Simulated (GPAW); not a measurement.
# TiSi2: relaxation of cell and atoms with LDA

TiSi2:

```
Ti Si
1.0
     0.00000    4.11752    4.26290
     2.38951    0.00000    4.26290
     2.38951    4.11752    0.00000
Ti Si
2 4
Direct
  0.75000 0.75000 0.75000
  0.50000 0.50000 0.50000
  0.41257 0.08743 0.41257
  0.08743 0.41257 0.08743
  0.16257 0.83743 0.16257
  0.83743 0.16257 0.83743
```

The cell is a database's computed one.

| Property | Result |
| --- | --- |
| Program | GPAW 26.7.0 |
| Task | relaxation of cell and atoms |
| Functional | LDA |
| Potentials or basis | the program's PAW data sets (release 1.2.1) made for this functional |
| Cutoff | 600 eV |
| Basis | pw |
| k mesh | 5 × 5 × 5 |
| Occupations | fermi-dirac, width 0.05 eV |
| Spin | no spin polarisation |
| Target pressure | 5 GPa |
| Maxiter | 150 |
| Optimizer | BFGS |
| Fmax | 0.02 eV/Å |
| Max steps | 60 |
| Target pressure | 5 GPa |
| Convergence | density=1e-05 forces=0.0001 |

- Relaxed volume: 13.14 Å³/atom
- Relaxed cell: a = 5.812 Å, b = 4.813 Å, c = 4.641 Å, α = 75.85°, β = 53.41°, γ = 50.74°
- Space group after relaxing (to 0.05 Å): Fddd (No. 70)
- Energy change on relaxing (the enthalpy is what falls): +0.9 meV/atom
- Ionic steps: 8
- Pressure after relaxing: 5.0 GPa
- Largest force after relaxing: 0.017 eV/Å
- Band gap on the k mesh: none (metal or under the smearing width)

Forces in eV/Å, atoms in the order of the input:
```
Ti   0.000  0.000  0.000
Ti   0.000  0.000  0.000
Si   0.000 -0.017  0.000
Si   0.000  0.017  0.000
Si   0.000 -0.017  0.000
Si   0.000  0.017  0.000
```

The path:
```tsv
step	energy change (eV)	largest force (eV/Å)	pressure (GPa)	volume (Å³)
1	0.0000	0.0088	-4.67	83.88
2	-0.0124	0.0112	-3.82	83.38
3	0.0184	0.0332	5.81	78.60
4	0.0068	0.0276	5.08	78.91
5	0.0027	0.0203	4.81	79.01
6	-0.0017	0.0050	4.51	79.08
7	0.0017	0.0163	4.72	78.96
8	0.0052	0.0168	4.95	78.85
```

Final structure:
```
Ti Si
1.0
     0.00000    4.01001    4.20736
     2.33668    0.00000    4.20736
     2.33668    4.01001    0.00000
Ti Si
2 4
Direct
  0.75000 0.75000 0.75000
  0.50000 0.50000 0.50000
  0.41337 0.08663 0.41337
  0.08663 0.41337 0.08663
  0.16337 0.83663 0.16337
  0.83663 0.16337 0.83663
```

Levels at points of the mesh, in eV from the Fermi level:
| k point | band 16 | band 17 | band 18 | band 19 | band 20 | band 21 | band 22 | band 23 | band 24 | band 25 |
| --- | --- | --- | --- | --- | --- | --- | --- | --- | --- | --- |
| (0.00, 0.00, 0.00) | -2.53 | -2.33 | -1.88 | -1.64 | -1.24 | -0.92 | 2.24 | 3.46 | 3.66 | 3.80 |

Run time: 12 min on 1 thread of Arm Neoverse V1 (shared host), peak memory 0.37 GiB.

Caveat: the real-space grid changes only in steps as the cell moves.
